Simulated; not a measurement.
# Lu²⁺ in [Xe] 4f14 6s1: an all-electron calculation

Aim: the levels, the sizes of the orbitals and the parts of the energy of the lutetium ion Lu2+.

Method: scalar-relativistic Kohn-Sham, exchange-only r2SCAN, spin-unpolarised, spherical densities, finite nucleus. Code: a radial shooting solver on a logarithmic mesh, Libxc functionals.

## (1) The atom as given

| Property | Result |
| --- | --- |
| element | lutetium (Z = 71) |
| charge | +2 |
| electrons | 69 |
| configuration | [Xe] 4f14 6s1 |
| nuclear rms radius | 5.37 fm |

The outer shells:

Lu²⁺
```
[Xe] core
4f [↑↓][↑↓][↑↓][↑↓][↑↓][↑↓][↑↓]
6s [↑ ]
```

## (2) The calculation

Input:

```text
Z 71
configuration [Xe] 4f14 6s1 5d0 6p0
relativity scalar-relativistic
functional r2scan,
spin unpolarised
nucleus finite rms 5.37 fm
c 137.035999084
```

Launch:

```
> python run_ks.py task.json out
```

This one command runs every case of the session in turn.

What does the calculation give?

**Answer**, as computed:

```
                        quantity                value
                    total energy  -14558.0846 hartree
exchange-correlation share of it               2.03 %
                            −T/E               1.0927
          highest occupied level       6s, -16.534 eV
    most extended occupied level  6s, <r> = 3.16 bohr
 radius at density 0.001 e/bohr³            4.12 bohr
    maxima of the radial density                    4
         ionisation energy, NIST     20.959 (exp.) eV
```

The radial density shows 4 maxima for 6 occupied principal shells; where shells overlap, one shows as a shoulder or not at all. Relativity lifts −T/E to 1.093. Minus the highest eigenvalue, 16.534 eV, is 79 % of the tabulated ionisation energy (20.959 eV); the potential of a semilocal functional falls off too fast, so its top eigenvalue is too shallow. Spin polarisation and multiplet splitting are left out.

**Sources of the measured values.**

From NIST: ionisation energy of Lu²⁺ 20.9594 eV.

The run behind this took 0.14 s of wall time on one thread of Arm Neoverse V2. The host was shared, so the time is rough.
